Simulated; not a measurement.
# SrTiO3: field gradients as cell or settings change, part 2 of 3

More tests of how the quadrupolar parameters of SrTiO3 respond to changes of cell, atoms or settings. The cell is a structure deposited in the COD. Its positions were relaxed in an earlier run. Planned: z stretched by -2 %, ions relaxed; z stretched by -1 %, ions relaxed; z stretched by +1 %, ions relaxed; z stretched by +2 %, ions relaxed.

DFT, PBE, plane-wave PAW, default files, scalar-relativistic, frozen cores. Earlier steps stand in the parts before.

### Step 3. Z stretched by -1 %, ions relaxed

Contents of input.yaml:

```yaml
crystal:
  lattice:
    - [3.905, 0.0, 0.0]
    - [0.0, 3.905, 0.0]
    - [0.0, 0.0, 3.86595]
  atoms:
    - { symbol: Sr, position: [0.0, 0.0, 0.0] }
    - { symbol: Ti, position: [0.5, 0.5, 0.5] }
    - { symbol: O, position: [0.0, 0.5, 0.5] }
    - { symbol: O, position: [0.5, 0.0, 0.5] }
    - { symbol: O, position: [0.5, 0.5, 0.0] }
kpoints:
  mp_grid: { grid: [8, 8, 8] }
scf:
  occupations: { method: fermi_dirac, width: 0.02 }
hamiltonian:
  xc: pbe
  pseudopotentials: { kind: paw, frozen_core: stored }
output:
  forces: true
  stress: true
  populations: true
  efg: { quadrupole_moments_barn: { Sr: 0.305, Ti: 0.247, O: -0.02558 } }
  write_density: true
  write_potential: true
  elf: true
  volumetric_format: npy
relax:
  f_tol: 0.02
  max_steps: 60
```

Started as:

```console
$ dft run input.yaml --threads 1 --pin off --max-ram 3072MiB --backend cpu --events-out ev --progress --plain --runs-dir out
```

The log of the run:

```text
Warning: output.stress: scf.convergence.dr2_threshold = 1e-7 eV (the SCF's general default) is looser than the 5e-10 eV advised for a printed stress (1e-10 eV for each atom of the cell: 5). What an SCF threshold leaves in a stress goes as its square root, and in the free energy as the threshold itself, and one threshold admits the most on a small cell: of the crystals measured, under no hybrid functional and no lock of the moments, on runs that ended without the residual-converged pass, on stresses that held no estimate of that error, the worst erred by over 100 MPa in a component at 1e-7 eV an atom and by under 5 at 1e-10. Every solve of this run answers to scf.convergence.dr2_threshold, and the tensor of one is reported: a single SCF on the reported geometry and on this run's grids (its basis.xc_grid and basis.ecutrho_ratio typed), with scf.convergence.dr2_threshold at 5e-10 eV or tighter, prints it and tightens no other solve. Else set scf.convergence.dr2_threshold to 5e-10 eV or tighter. The threshold is an SCF's pass mark: one that does not reach it within its budget of iterations ends unconverged, or closes short of it on a stop that the run arms, and scf.convergence.dr2_threshold's page says what that costs each kind of run
Warning: RAYON_NUM_THREADS=1 ignored (pool sized by the plan → 1); use --threads N
Sr: output.efg is read without spin–orbit coupling, which moves field gradients at and beside such atoms by some per cent and up to a factor of two; PAW files take it under magnetization.noncollinear and magnetization.spin_orbit
[... 10 set-up lines as earlier in the session ...]
Crystal: 5 atoms, lattice volume = 58.952 Å³
Basis set: ecut = 420 eV, 1189 PW (Γ), exchange–correlation on 54×54×54 points (8 copies of the dense FFT grid, shifted against one another)
Bands: 25, of which v1, the nominal top of the filled ones, is band 20 counted from 1 (19 counted from 0)
[... 2 set-up lines as earlier in the session ...]
k-points: 75 of 512
[... 10 set-up lines as earlier in the session ...]
SCF iter   1: F=—  HF=-7754.443524 eV  |F-HF|=—  |Δ(HF+E_count)|=         —  Δρ=2.03e-3  dr2=1.36e-3  ethr=1.77e-3  ⟨swp⟩=7.5  Hψ=10020  notcnv=0
preconditioner: auto → Resta (q_TF=auto, 2.558 Å⁻¹)  ε∞=5.6  [insulator: Δε(μ)=1.871 eV  Ē_g=12.328 eV  σ=0.020 eV  W_gap=1.00  n_scr=18 (ndim 8)  ℏωp=26.5 eV  f_vac=0.000  D(μ)=0.00/eV (n_scr^D=0)  ε∞_Penn≈5.6]
SCF iter   2: F=—  HF=-7754.445964 eV  |F-HF|=—  |Δ(HF+E_count)|=   2.44e-3  Δρ=9.54e-4  dr2=2.13e-4  ethr=3.39e-6  ⟨swp⟩=3.2  Hψ=4240  notcnv=0  defer=42
SCF iter   3: F=—  HF=-7754.446082 eV  |F-HF|=—  |Δ(HF+E_count)|=   1.19e-4  Δρ=2.41e-4  dr2=1.96e-5  ethr=5.32e-7  ⟨swp⟩=2.4  Hψ=2541  notcnv=0  defer=42
SCF iter   4: F=—  HF=-7754.445490 eV  |F-HF|=—  |Δ(HF+E_count)|=   5.92e-4  Δρ=6.27e-5  dr2=2.71e-6  ethr=4.90e-8  ⟨swp⟩=2.0  Hψ=3277  notcnv=0  defer=42
SCF iter   5: F=—  HF=-7754.445490 eV  |F-HF|=—  |Δ(HF+E_count)|=   1.93e-7  Δρ=2.31e-5  dr2=4.55e-7  ethr=6.79e-9  ⟨swp⟩=1.9  Hψ=1918  notcnv=0  defer=42
SCF iter   6: F=-7754.445490 eV  HF=-7754.445490 eV  |F-HF|=2.87e-8  |Δ(HF+E_count)|=   5.63e-8  Δρ=5.41e-6  dr2=3.83e-8  ethr=2.50e-10  ⟨swp⟩=9.7  Hψ=12999  notcnv=0
SCF 1 converged in 6 iterations: F = -7754.445490 eV  dr2 = 3.83e-8
relax step   1: F+E_penalty+E_count = -7754.44548966 eV  Δ(F+E_penalty+E_count) = +0.000e0 eV  max|allowed force component| = 3.162e-28 eV/Å  Δτ_max = 0.0000 Å  (6 SCF iters, accepted)
NSCF: frozen V_eff on 75 k-points
the band table was solved once a step of the walk had ended and its energy, with any forces and stress, was formed, with the checks that follow a solve (10272 applications of the Hamiltonian). They found nothing against the state; the energy, forces and stress were not computed again (output.eigenvalues in the input reference)
SCF converged after 6 iterations
Free energy (F): -7754.445490 eV
Harris-Foulkes:  -7754.445490 eV  (|F-HF|=2.87e-8)
Internal energy: -7754.445490 eV  (E = F + TS)
E sigma→0 (E₀):  -7754.445490 eV
Fermi energy:    11.092710 eV
--- Per-component energies (eV) ---
  E_band       = -199.029573
  E_kinetic    = 1049.770479
  E_local      = -2371.585763  (includes V_loc(G=0)·N_el)
  E_nonlocal   = 348.129798
  E_hartree    = 831.088848
  E_xc         = -496.994039
  E_vxc        = -572.968810  (∫ρ·V_xc dr)
  E_paw        = -4213.922709  (= ΣΔE_a)
  E_vpaw       = -314.556030  (= ΣTr[D̂ρ^β])
  E_aug_tail   = 0.007602  (compensation charges beyond the density's cutoff)
  E_ewald      = -2900.939705
  E_smearing   = -0.000000  (= −TS)
  E_closure    = -0.000000  (closes the sum)
  Σ components = -7754.445490   (vs F -7754.445490, Δ=0.00e0)
--- Forces (eV/Å), atoms counted from 1 ---
  atom   1  Sr     0.00000000     0.00000000     0.00000000
  atom   2  Ti     0.00000000     0.00000000     0.00000000
  atom   3  O      0.00000000    -0.00000000     0.00000000
  atom   4  O     -0.00000000     0.00000000     0.00000000
  atom   5  O      0.00000000     0.00000000     0.00000000
  max |Σ_I F_I| component: 4.39e-28 eV/Å
--- Stress (GPa, compression-positive) ---
        5.441379       0.000000       0.000000
        0.000000       5.441379       0.000000
        0.000000       0.000000       8.003787
  P = ⅓ Tr σ = 6.2955 GPa (62.955 kbar)
--- PAW observables at the nuclei: V_zz in 10²¹ V/m², potentials from the cell's mean, atoms counted from 1 ---
  atom   1  Sr V_zz =    -0.125226   η = 0.0000   by run symmetry: allowed   C_q = -0.9235 MHz
            electrostatic potential = -5512.713016 V   contact ρ = none
  atom   2  Ti V_zz =    -1.066453   η = 0.0000   by run symmetry: allowed   C_q = -6.3693 MHz
            electrostatic potential = -2529.446270 V   contact ρ = none
  atom   3  O  V_zz =    +1.407383   η = 0.2474   by run symmetry: allowed   C_q = -0.8705 MHz
            electrostatic potential = -626.869940 V   contact ρ = none
  atom   4  O  V_zz =    +1.407383   η = 0.2474   by run symmetry: allowed   C_q = -0.8705 MHz
            electrostatic potential = -626.869940 V   contact ρ = none
  atom   5  O  V_zz =    +0.969681   η = 0.0000   by run symmetry: allowed   C_q = -0.5998 MHz
            electrostatic potential = -626.862945 V   contact ρ = none
--- Band table (eV; the first three rows and the last of 75) ---
  k-point 0: bands = ["-46.2124", "-22.5458", "-22.4899", "-22.4791", "-22.4791", "-7.3196", "-6.3487", "-6.3047", "-4.5500", "-4.5500", "-4.5354", "7.2990", "7.2990", "7.3539", "8.9348", "8.9348", "8.9703", "9.7937", "9.7937", "9.8037", "12.0309", "12.0482", "12.0482", "14.5160", "14.5947"]
  k-point 1: bands = ["-46.2121", "-22.5717", "-22.4785", "-22.4785", "-22.4718", "-7.3160", "-6.3564", "-6.2984", "-4.5423", "-4.5423", "-4.4294", "7.1329", "7.2868", "7.2868", "8.7220", "8.7220", "8.8275", "9.3227", "9.6922", "9.6922", "12.0560", "12.4148", "12.4148", "14.5198", "15.0618"]
  k-point 2: bands = ["-46.2116", "-22.6154", "-22.4773", "-22.4773", "-22.4470", "-7.3681", "-6.2831", "-6.2711", "-4.5237", "-4.5237", "-4.2068", "6.5726", "7.2643", "7.2643", "8.2679", "8.2679", "8.4726", "8.5141", "9.5449", "9.5449", "12.1182", "13.1548", "13.1548", "14.5258", "15.9090"]
  k-point 74: bands = ["-46.2083", "-22.5640", "-22.5434", "-22.5434", "-22.4812", "-5.9566", "-5.9387", "-5.9387", "-4.8335", "-4.8164", "-4.8164", "5.4923", "5.8964", "5.9871", "6.3561", "6.3561", "6.4434", "10.1200", "10.1430", "10.1430", "14.6550", "14.7099", "14.7099", "17.1197", "17.1712"]
--- Relaxed structure (1 steps of the walk, 1 accepted, 0 SCFs on fresh bases) ---
  F+E_penalty+E_count = -7754.44548966 eV   max|allowed force component| = 3.162e-28 eV/Å
  atoms:
    - { symbol: Sr, position: [0.0, 0.0, 0.0] }
    - { symbol: Ti, position: [0.49999999999999994, 0.49999999999999994, 0.49999999999999994] }
    - { symbol: O, position: [0.0, 0.49999999999999994, 0.49999999999999994] }
    - { symbol: O, position: [0.49999999999999994, 0.0, 0.49999999999999994] }
    - { symbol: O, position: [0.49999999999999994, 0.49999999999999994, 0.0] }
--- Löwdin populations: 5 sites ---
  site symbol       q [e]
     0     Sr      8.2674
     1     Ti     10.8111
     2      O      6.8755
     3      O      6.8755
     4      O      6.8574
  spilling = 0.007825 (of n_electrons = 40.000000)
```

Wall time 24 s (1 thread of Intel Xeon at 2.50GHz (Skylake/Cascade Lake), shared host); peak memory 0.43 GiB.

No atom moved: the forces were under the tolerance from the start.

At the end: gap on the mesh 1.89 eV, largest force 0.000 eV/Å, pressure 6.3 GPa.

Against step 2 (V_zz in 10²¹ V/m²):

```csv
site,atoms,"V_zz, step 2","V_zz, step 3","η, step 2","η, step 3"
Sr,1,-0.23,-0.13,0.00,0.00
Ti,2,-2.19,-1.07,0.00,0.00
O3,"3, 4",1.45,1.41,0.48,0.25
O5,5,0.56,0.97,0.00,0.00
```

The sizes of the gradients above 0.15 moved by 49 % in the median, 72 % at the site that moves most (small gradients counted from 0.15; O5, 0.56 to 0.97). With rigid cores the core electrons don't respond to the crystal's field.

Density in a lattice plane of the grid's cell (edges 3.90 and 3.87 Å, at 0.500 of the third edge), which holds Ti and O.

Ten even steps from ' ' (0.03 e/Å³) to '@' (10.02 e/Å³):
```
                ..::==******==::..              
                  ..::======::..                
                    ....::....                  
                        ..                      
                                                
                      ......                    
::....            ..::------::..            ....
====::....      ..--++**##**++--..      ....::==
****==::..    ..::==##@@@@@@##==::..    ..::==**
####++--..    ..::++%%@@@@@@%%++::..    ..--++##
****==::..    ..::==##@@@@@@##==::..    ..::==**
====::....      ..--++**##**++--..      ....::==
::....            ..::------::..            ....
                      ......                    
                                                
                        ..                      
                    ....::....                  
                  ..::======::..                
                ..::==******==::..              
                ..--++######++--..              
```
Columns run along the first of these edges and rows up along the second, over one cell in 24 and 20 even steps from the bottom left corner. Atoms in the plane (fractional): Ti at (0.50, 0.50), O at (0.00, 0.50), O at (0.50, 0.00).

ELF in the same plane.

Ten even steps from ' ' (0.00) to '@' (0.83):
```
        ..==##%%@@@@%%**++**%%@@@@%%##==..      
        ..::++%%@@@@@@@@%%@@@@@@@@%%++::..      
....      ..--**%%@@@@@@@@@@@@@@%%**--..      ..
==--::........--==****######****==--........::--
####**==::..  ......::::::::::......  ..::==**##
@@@@%%##++--..  ....::--==--::....  ..--++##%%@@
@@@@@@@@##==....::==**##%%##**==::....==##@@@@@@
%%@@@@@@%%++::::++####******####++::::++%%@@@@@@
==**%%@@@@**::--**##++::  ::++##**--::**@@@@%%**
::==##@@@@**::--**##==      ==##**--::**@@@@##==
==**%%@@@@**::--**##++::  ::++##**--::**@@@@%%**
%%@@@@@@%%++::::++####******####++::::++%%@@@@@@
@@@@@@@@##==....::==**##%%##**==::....==##@@@@@@
@@@@%%##++--..  ....::--==--::....  ..--++##%%@@
####**==::..  ......::::::::::......  ..::==**##
==--::........--==****######****==--........::--
....      ..--**%%@@@@@@@@@@@@@@%%**--..      ..
        ..::++%%@@@@@@@@%%@@@@@@@@%%++::..      
        ..==##%%@@@@%%**++**%%@@@@%%##==..      
        ::==##@@@@@@##==::==##@@@@@@##==::      
```
Columns run along the first of these edges and rows up along the second, over one cell in 24 and 20 even steps from the bottom left corner. Atoms in the plane (fractional): Ti at (0.50, 0.50), O at (0.00, 0.50), O at (0.50, 0.00).

Both are smooth fields of the valence electrons: close to the nuclei they are not physical.

Outside the cores ELF peaks at 0.83 in the shell around O, 0.6 Å from O.

### Step 4. Z stretched by +1 %, ions relaxed

Changes to input.yaml since step 3:

```diff
@@ -4,3 +4,3 @@
     - [0.0, 3.905, 0.0]
-    - [0.0, 0.0, 3.86595]
+    - [0.0, 0.0, 3.94405]
   atoms:
@@ -23,6 +23,2 @@
   efg: { quadrupole_moments_barn: { Sr: 0.305, Ti: 0.247, O: -0.02558 } }
-  write_density: true
-  write_potential: true
-  elf: true
-  volumetric_format: npy
 relax:
```

Started as:

```console
$ dft run input.yaml --threads 1 --pin off --max-ram 3072MiB --backend cpu --events-out ev --progress --plain --runs-dir out
```

The log of the run:

```text
Warning: output.stress: scf.convergence.dr2_threshold = 1e-7 eV (the SCF's general default) is looser than the 5e-10 eV advised for a printed stress (1e-10 eV for each atom of the cell: 5). What an SCF threshold leaves in a stress goes as its square root, and in the free energy as the threshold itself, and one threshold admits the most on a small cell: of the crystals measured, under no hybrid functional and no lock of the moments, on runs that ended without the residual-converged pass, on stresses that held no estimate of that error, the worst erred by over 100 MPa in a component at 1e-7 eV an atom and by under 5 at 1e-10. Every solve of this run answers to scf.convergence.dr2_threshold, and the tensor of one is reported: a single SCF on the reported geometry and on this run's grids (its basis.xc_grid and basis.ecutrho_ratio typed), with scf.convergence.dr2_threshold at 5e-10 eV or tighter, prints it and tightens no other solve. Else set scf.convergence.dr2_threshold to 5e-10 eV or tighter. The threshold is an SCF's pass mark: one that does not reach it within its budget of iterations ends unconverged, or closes short of it on a stop that the run arms, and scf.convergence.dr2_threshold's page says what that costs each kind of run
Warning: RAYON_NUM_THREADS=1 ignored (pool sized by the plan → 1); use --threads N
Sr: output.efg is read without spin–orbit coupling, which moves field gradients at and beside such atoms by some per cent and up to a factor of two; PAW files take it under magnetization.noncollinear and magnetization.spin_orbit
[... 10 set-up lines as earlier in the session ...]
Crystal: 5 atoms, lattice volume = 60.143 Å³
Basis set: ecut = 420 eV, 1197 PW (Γ), exchange–correlation on 54×54×54 points (8 copies of the dense FFT grid, shifted against one another)
Bands: 25, of which v1, the nominal top of the filled ones, is band 20 counted from 1 (19 counted from 0)
[... 2 set-up lines as earlier in the session ...]
k-points: 75 of 512
[... 10 set-up lines as earlier in the session ...]
SCF iter   1: F=—  HF=-7754.476305 eV  |F-HF|=—  |Δ(HF+E_count)|=         —  Δρ=1.99e-3  dr2=1.39e-3  ethr=1.77e-3  ⟨swp⟩=7.5  Hψ=9990  notcnv=0
preconditioner: auto → Resta (q_TF=auto, 2.549 Å⁻¹)  ε∞=5.6  [insulator: Δε(μ)=1.829 eV  Ē_g=12.183 eV  σ=0.020 eV  W_gap=1.00  n_scr=18 (ndim 8)  ℏωp=26.2 eV  f_vac=0.000  D(μ)=0.00/eV (n_scr^D=0)  ε∞_Penn≈5.6]
SCF iter   2: F=—  HF=-7754.478660 eV  |F-HF|=—  |Δ(HF+E_count)|=   2.36e-3  Δρ=9.30e-4  dr2=2.26e-4  ethr=3.48e-6  ⟨swp⟩=3.2  Hψ=4218  notcnv=0  defer=41
SCF iter   3: F=—  HF=-7754.478782 eV  |F-HF|=—  |Δ(HF+E_count)|=   1.22e-4  Δρ=2.07e-4  dr2=1.82e-5  ethr=5.66e-7  ⟨swp⟩=2.4  Hψ=2598  notcnv=0  defer=41
SCF iter   4: F=—  HF=-7754.478162 eV  |F-HF|=—  |Δ(HF+E_count)|=   6.20e-4  Δρ=6.33e-5  dr2=3.08e-6  ethr=4.55e-8  ⟨swp⟩=2.0  Hψ=3264  notcnv=0  defer=41
SCF iter   5: F=—  HF=-7754.478162 eV  |F-HF|=—  |Δ(HF+E_count)|=   2.70e-7  Δρ=2.38e-5  dr2=5.26e-7  ethr=7.71e-9  ⟨swp⟩=2.0  Hψ=1924  notcnv=0  defer=41
SCF iter   6: F=-7754.478162 eV  HF=-7754.478162 eV  |F-HF|=3.01e-8  |Δ(HF+E_count)|=   7.46e-8  Δρ=5.56e-6  dr2=4.03e-8  ethr=2.50e-10  ⟨swp⟩=5.0  Hψ=7158  notcnv=0
SCF 1 converged in 6 iterations: F = -7754.478162 eV  dr2 = 4.03e-8
relax step   1: F+E_penalty+E_count = -7754.47816165 eV  Δ(F+E_penalty+E_count) = +0.000e0 eV  max|allowed force component| = 4.512e-29 eV/Å  Δτ_max = 0.0000 Å  (6 SCF iters, accepted)
NSCF: frozen V_eff on 75 k-points
the band table was solved once a step of the walk had ended and its energy, with any forces and stress, was formed, with the checks that follow a solve (10281 applications of the Hamiltonian). They found nothing against the state; the energy, forces and stress were not computed again (output.eigenvalues in the input reference)
SCF converged after 6 iterations
Free energy (F): -7754.478162 eV
Harris-Foulkes:  -7754.478162 eV  (|F-HF|=3.01e-8)
Internal energy: -7754.478162 eV  (E = F + TS)
E sigma→0 (E₀):  -7754.478162 eV
Fermi energy:    10.793194 eV
--- Per-component energies (eV) ---
  E_band       = -210.383799
  E_kinetic    = 1047.393088
  E_local      = -2396.911733  (includes V_loc(G=0)·N_el)
  E_nonlocal   = 347.953089
  E_hartree    = 838.726774
  E_xc         = -496.379057
  E_vxc        = -572.125110  (∫ρ·V_xc dr)
  E_paw        = -4213.602787  (= ΣΔE_a)
  E_vpaw       = -314.150070  (= ΣTr[D̂ρ^β])
  E_aug_tail   = 0.007496  (compensation charges beyond the density's cutoff)
  E_ewald      = -2881.665032
  E_smearing   = -0.000000  (= −TS)
  E_closure    = 0.000000  (closes the sum)
  Σ components = -7754.478162   (vs F -7754.478162, Δ=0.00e0)
--- Forces (eV/Å), atoms counted from 1 ---
  atom   1  Sr    -0.00000000    -0.00000000     0.00000000
  atom   2  Ti     0.00000000    -0.00000000     0.00000000
  atom   3  O      0.00000000     0.00000000     0.00000000
  atom   4  O      0.00000000     0.00000000     0.00000000
  atom   5  O      0.00000000     0.00000000     0.00000000
  max |Σ_I F_I| component: 1.37e-28 eV/Å
--- Stress (GPa, compression-positive) ---
        3.260104       0.000000       0.000000
        0.000000       3.260104       0.000000
        0.000000       0.000000       1.010274
  P = ⅓ Tr σ = 2.5102 GPa (25.102 kbar)
--- PAW observables at the nuclei: V_zz in 10²¹ V/m², potentials from the cell's mean, atoms counted from 1 ---
  atom   1  Sr V_zz =    +0.130697   η = 0.0000   by run symmetry: allowed   C_q = +0.9639 MHz
            electrostatic potential = -5512.316536 V   contact ρ = none
  atom   2  Ti V_zz =    +1.014612   η = 0.0000   by run symmetry: allowed   C_q = +6.0597 MHz
            electrostatic potential = -2528.984154 V   contact ρ = none
  atom   3  O  V_zz =    +1.328648   η = 0.2558   by run symmetry: allowed   C_q = -0.8218 MHz
            electrostatic potential = -626.531940 V   contact ρ = none
  atom   4  O  V_zz =    +1.328648   η = 0.2558   by run symmetry: allowed   C_q = -0.8218 MHz
            electrostatic potential = -626.531940 V   contact ρ = none
  atom   5  O  V_zz =    +1.741310   η = 0.0000   by run symmetry: allowed   C_q = -1.0770 MHz
            electrostatic potential = -626.540505 V   contact ρ = none
--- Band table (eV; the first three rows and the last of 75) ---
  k-point 0: bands = ["-46.5789", "-22.8895", "-22.8371", "-22.8371", "-22.8285", "-7.5289", "-6.5749", "-6.5291", "-4.8909", "-4.8773", "-4.8773", "7.0174", "7.0672", "7.0672", "8.6758", "8.7109", "8.7109", "9.4981", "9.5065", "9.5065", "11.7178", "11.7178", "11.7341", "14.0906", "14.1717"]
  k-point 1: bands = ["-46.5787", "-22.9107", "-22.8367", "-22.8367", "-22.8133", "-7.5407", "-6.5697", "-6.5298", "-4.8711", "-4.8711", "-4.7896", "6.8304", "7.0581", "7.0581", "8.5210", "8.5210", "8.5476", "9.0313", "9.4115", "9.4115", "11.7557", "12.0501", "12.0501", "14.1750", "14.5529"]
  k-point 2: bands = ["-46.5783", "-22.9474", "-22.8357", "-22.8357", "-22.7908", "-7.6090", "-6.5571", "-6.4533", "-4.8560", "-4.8560", "-4.5765", "6.3613", "7.0408", "7.0408", "8.1104", "8.1104", "8.1946", "8.2653", "9.2721", "9.2721", "11.8089", "12.7250", "12.7250", "14.1802", "15.3868"]
  k-point 74: bands = ["-46.5753", "-22.9013", "-22.9013", "-22.8843", "-22.8311", "-6.2129", "-6.2129", "-6.1919", "-5.1429", "-5.1429", "-5.1277", "5.2511", "5.6837", "5.7809", "6.1056", "6.1873", "6.1873", "9.8463", "9.8463", "9.8697", "14.2650", "14.2650", "14.3162", "16.7756", "16.7756"]
--- Relaxed structure (1 steps of the walk, 1 accepted, 0 SCFs on fresh bases) ---
  F+E_penalty+E_count = -7754.47816165 eV   max|allowed force component| = 4.512e-29 eV/Å
  atoms:
    - { symbol: Sr, position: [0.0, 0.0, 0.0] }
    - { symbol: Ti, position: [0.49999999999999994, 0.49999999999999994, 0.49999999999999994] }
    - { symbol: O, position: [0.0, 0.49999999999999994, 0.49999999999999994] }
    - { symbol: O, position: [0.49999999999999994, 0.0, 0.49999999999999994] }
    - { symbol: O, position: [0.49999999999999994, 0.49999999999999994, 0.0] }
--- Löwdin populations: 5 sites ---
  site symbol       q [e]
     0     Sr      8.2698
     1     Ti     10.8019
     2      O      6.8661
     3      O      6.8661
     4      O      6.8837
  spilling = 0.007811 (of n_electrons = 40.000000)
```

It took 21 s on 1 thread of Intel Xeon at 2.50GHz (Skylake/Cascade Lake), shared host; peak memory 0.43 GiB.

No atom moved: the forces were under the tolerance from the start.

At the end: gap on the mesh 1.85 eV, largest force 0.000 eV/Å, pressure 2.5 GPa.

What changed since step 2 (V_zz in 10²¹ V/m²):

```csv
site,atoms,"V_zz, step 2","V_zz, step 4","η, step 2","η, step 4"
Sr,1,-0.23,0.13,0.00,0.00
Ti,2,-2.19,1.01,0.00,0.00
O3,"3, 4",1.45,1.33,0.48,0.26
O5,5,0.56,1.74,0.00,0.00
```

The sizes of the gradients above 0.15 moved by 49 % in the median, over a factor of two at the site that moves most (small gradients counted from 0.15; O5, 0.56 to 1.74), with a change of sign at Sr, Ti. With rigid cores the core electrons don't respond to the crystal's field.

(Continued in part 3 of 3.)
